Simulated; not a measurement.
# Ba2TaBiO6 (R-3): single point, by script

Aim: a single point, for Ba2TaBiO6 (R-3), run from a script.

Computed with an electronic-structure code through its Python package. Level of theory: DFT PBE, plane waves, PAW.

**1. The structure**

It takes space group R-3 (No. 148, trigonal). The conventional cell has a = 6.151 Å, b = 6.151 Å, c = 14.869 Å, α = 90.00°, β = 90.00°, γ = 120.00°. Ba (site symmetry 3) has 9 O at 2.76 to 3.11 Å as nearest neighbours. Ta (site symmetry -3) is surrounded by 6 O at 2.01 Å. Bi (site symmetry -3) has 6 O at 2.36 Å as nearest neighbours. Around O (site symmetry 1) lie 1 Ta at 2.01 Å and 1 Bi at 2.36 Å and 1 Ba at 2.76 Å.

The script reads ba2tabio6.extxyz:

```xyz
10
Lattice="3.07562683 1.77571398 4.95622311 -3.07562683 1.77571398 4.95622311 0.0 -3.55142796 4.95622311" Properties=species:S:1:pos:R:3 pbc="T T T"
Ba    0.00000000    0.00000000   11.13389748
Ba    0.00000000    0.00000000    3.73477183
Ta    0.00000000    0.00000000    7.43433466
Bi    0.00000000    0.00000000    0.00000000
O     1.55827864    0.53323981    6.27656590
O    -0.31734010   -1.61612879    6.27656590
O    -1.24093854    1.08288898    6.27656590
O    -1.55827864   -0.53323981    8.59210342
O     1.24093854   -1.08288898    8.59210342
O     0.31734010    1.61612879    8.59210342
```

**2. The code**

Input file run_scf.py:

```python
"""Single point of Ba2TaBiO6."""

from pathlib import Path

import dft as az
import matplotlib.pyplot as plt
import numpy as np


def main() -> None:
    ba2tabio6 = az.Crystal.from_extxyz("ba2tabio6.extxyz")

    # settings of the run
    calculation = (
        ba2tabio6.calculation()
        .functional(az.Functional.PBE)
        .pseudopotentials("paw", source="dft")
        .kpoints(4, 4, 4)
        .occupations(az.OccupationsMethod.FIXED)
        .density()
        .potential()
        .electron_localization_function()
        .output_files(volumetric_format="npy")
        .density_of_states(energy_step=0.1)
    )
    result = calculation.run(threads=1, backend="cpu")
    rep = result.report

    for key in ("converged", "n_iterations", "n_electrons", "n_kpoints", "n_pw", "n_symmetry_ops", "free_energy_ev", "fermi_energy_ev"):
        print(f"{key:18s} {rep[key]}")

    folder = Path(result.write_results("fields"))
    for name in sorted(p.name for p in folder.glob("*.npy")):
        field = np.load(folder / name)
        print(f"{name:16s} {str(field.shape):16s} min {field.min():10.4f}  mean {field.mean():10.4f}  max {field.max():10.4f}")

    dos = result.density_of_states()
    energy = np.asarray(dos.energies_ev) - dos.fermi_ev
    fig, ax = plt.subplots(figsize=(5, 3.2))
    for spin, channel in enumerate(dos.channels):
        ax.plot(energy, (-1) ** spin * np.asarray(channel.g_bin_mean_per_ev), lw=1)
    ax.axvline(0, color="k", ls=":")
    ax.set(xlim=(-6, 4), xlabel="E - E_F (eV)", ylabel="states/eV", title="Ba2TaBiO6")
    fig.tight_layout()
    fig.savefig("dos.png", dpi=100)
    print("states below E_F:", round(float(np.interp(0.0, energy, dos.spin_summed_integrated)), 3))


if __name__ == "__main__":
    main()
```

**3. The calls as engine input**

The package turns the script's settings into the engine's input:

```yaml
crystal:
  lattice:
    - [3.07562683, 1.77571398, 4.95622311]
    - [-3.07562683, 1.77571398, 4.95622311]
    - [0.0, -3.55142796, 4.95622311]
  atoms:
    - { symbol: Ba, position: [0.7488159991247851, 0.7488159991247851, 0.7488159991247851] }
    - { symbol: Ba, position: [0.25118399953010456, 0.25118399953010456, 0.25118399953010456] }
    - { symbol: Ta, position: [0.49999999966372244, 0.49999999966372244, 0.49999999966372244] }
    - { symbol: Bi, position: [0.0, 0.0, 0.0] }
    - { symbol: O, position: [0.7255100009163205, 0.21885599959197907, 0.32203499894146087] }
    - { symbol: O, position: [0.21885599982625298, 0.32203499960107285, 0.7255100000224346] }
    - { symbol: O, position: [0.32203499870718694, 0.7255100002567084, 0.218856000485865] }
    - { symbol: O, position: [0.2744899984111245, 0.7811439997354659, 0.6779650003859841] }
    - { symbol: O, position: [0.677965000620258, 0.27448999907073646, 0.7811439988415799] }
    - { symbol: O, position: [0.781143999501192, 0.677964999726372, 0.2744899993050104] }
kpoints:
  mp_grid:
    grid: [4, 4, 4]
hamiltonian:
  xc: pbe
  pseudopotentials:
    kind: paw
    source: dft
scf:
  occupations:
    method: fixed
output:
  write_density: true
  write_potential: true
  volumetric_format: npy
  elf: true
  dos:
    de: 0.1
```

**4. Running it**

Command:

```bash
> python run_scf.py
```

What it wrote:

```text
DeckWarning: basis.ecutwfc = 930 eV, auto-derived from the records' recommended cutoffs: set by O (normal level)
converged          True
n_iterations       10
n_electrons        106.0
n_kpoints          14
n_pw               10465
n_symmetry_ops     6
free_energy_ev     -48139.13792599122
fermi_energy_ev    10.846383226790252
elf.npy          (72, 72, 72)     min     0.0118  mean     0.3325  max     0.9046
rho.npy          (72, 72, 72)     min    -1.6979  mean     0.6527  max    55.7234
v_es.npy         (72, 72, 72)     min  -324.7020  mean     3.2091  max    15.4105
v_tot.npy        (72, 72, 72)     min  -384.4885  mean    -7.5445  max     9.8611
states below E_F: 106.0
```

(Warnings from the package without file and line.)

It took 28 s on 1 thread, shared host.

Lines on the test bed's own set-up are left out of the output.

**5. The run's own record**

From the engine's report, whether the script printed it or not:

| item | value |
| --- | --- |
| SCF cycles in all | 10 |
| k-points solved | 14 |
| plane waves | 10465 |
| bands | 64 |
| valence electrons | 106 |
| free energy (eV) | -48139.13793 |
| Fermi level (eV) | 10.846 |
| lowest empty less highest filled level on the mesh, by band count (eV) | 2.624 |

**6. Density of states**

From dos.tsv among the run's results, states per cell in windows of 2 eV from the Fermi level (on a coarse mesh the curve is spiky, and it ends where the bands solved end):

| from | to | states |
| --- | --- | --- |
| -10 | -8 | 1.99 |
| -8 | -6 | 0.00 |
| -6 | -4 | 6.75 |
| -4 | -2 | 16.00 |
| -2 | 0 | 13.24 |
| 0 | 2 | 0.00 |
| 2 | 4 | 6.69 |
| 4 | 6 | 9.89 |
| 6 | 8 | 5.41 |

**7. Density on the grid**

The maps below are laid out on this run's own conventional cell (a, b, c = 6.151, 6.151, 14.869 Å).

Density in a lattice plane of the grid's cell (edges 6.15 and 14.87 Å, at 0.000 of the third edge), which holds Ba and Ta and Bi.

Ten even steps from ' ' (-1.49 e/Å³) to '@' (49.94 e/Å³):
```
                    
                    
                    
                    
        ....        
                    
                    
                    
                    
@@..              ..
                    
                    
                    
                    
          ....      
                    
                    
                    
                    
**..              ..
```
Columns run along the first of these edges and rows up along the second, over one cell in 10 and 20 even steps from the bottom left corner. Atoms in the plane (fractional): Ba at (0.00, 0.75), Ba at (1.00, 0.25), Ta at (0.00, 0.50), Bi at (0.00, 0.00).

ELF in the same plane.

Ten even steps from ' ' (0.01) to '@' (0.89):
```
++==....    ==##::--
....::::    **@@##..
::      ..  ..==::  
@@@@..==%%%%==  ::@@
--@@==**##%%##  ##@@
@@@@::::####::  --@@
..            --::  
  ..==::    ==@@@@--
**::::::    ==%%%%::
  %%....      ....%%
**::%%%%==    ::::::
  --@@@@==    ::==..
..  ::--            
@@@@--  ::####::::@@
--@@##  ##%%##**==@@
@@@@::  ==%%%%==..@@
::  ::==..  ..      
....##@@**    ::::..
++--::##==    ....==
  ++::          ::++
```
Columns run along the first of these edges and rows up along the second, over one cell in 10 and 20 even steps from the bottom left corner. Atoms in the plane (fractional): Ba at (0.00, 0.75), Ba at (1.00, 0.25), Ta at (0.00, 0.50), Bi at (0.00, 0.00).

Both are smooth fields of the valence electrons: close to the nuclei they are not physical.

The highest ELF values outside the cores: 0.86 in the shell around O, 0.6 Å from O.

**8. Results**

| quantity | value |
| --- | --- |
| free energy | -48139.1379 eV (-4813.9138 eV/atom) |
| gap on the mesh | 2.62 eV |
| highest ELF outside the cores | 0.86, in the shell around O |

What this shows: On the mesh the gap is 2.62 eV; the true edges may lie between its points. Spin-orbit coupling is missing; it shifts edges that sit on the heavy atoms' p or d states. Spin is left out of this run. Spin-orbit coupling, left out here, can change this gap by several tenths of an eV, and inverted bands can meet off the mesh. The count of states below the Fermi level is interpolated on the energy grid. The zero of the levels is a convention of the potentials, so an absolute Fermi energy is no work function. The crystal has a gap of about 2.62 eV on the mesh; bins of finite width blur the band edges. Spin-orbit coupling, which matters for elements this heavy, is left out. Grid values close to the nuclei reflect the PAW or pseudopotential construction, not the all-electron fields. This cell is a computed structure, which may not be the phase found in nature. The computed bands are complete only to about 6.0 eV above the Fermi level; beyond that the density of states is undercounted.
